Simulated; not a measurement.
**K⁺ in [Ar]: an all-electron calculation**

What are the levels of the potassium ion K+, how large are its shells, and how does its energy divide?

Program: a radial shooting solver on a logarithmic mesh, Libxc functionals. Level of theory: scalar-relativistic Kohn-Sham, exchange-only PBE, spin-unpolarised, spherical densities, point nucleus. These are calculated values, not measurements, unless marked.

## (1) Starting point

```
element       : potassium (Z = 19)
charge        : +1
electrons     : 18
configuration : [Ar]
```

Outer shells as boxes (Hund's rule):

K⁺
```
[Ne] core
3s [↑↓]
3p [↑↓][↑↓][↑↓]
```

## (2) The run

Input:

```text
Z 19
configuration [Ar] 4s0 3d0 4p0 4f0
relativity scalar-relativistic
functional pbe,
spin unpolarised
nucleus point
c 137.035999084
```

What does the calculation give?

**Answer**, as computed:

```
                        quantity                value
                    total energy   -601.20526 hartree
exchange-correlation share of it               5.41 %
                            −T/E               1.0071
          highest occupied level       3p, -23.763 eV
    most extended occupied level  3p, <r> = 1.43 bohr
 radius at density 0.001 e/bohr³            3.34 bohr
    maxima of the radial density                    3
         ionisation energy, NIST     31.625 (exp.) eV
```

**Reading.** The radial density shows 3 maxima for 3 occupied principal shells. Relativity lifts −T/E to 1.007. The top level binds by 23.763 eV, 75 % of the NIST ionisation energy of 31.625 eV; the potential of a semilocal functional falls off too fast, so its top eigenvalue is too shallow. 

**Sources of the measured values.**

NIST reports: ionisation energy of K⁺ 31.625 eV.

Timing: the run behind this took 0.1 s on one thread (processor not recorded).
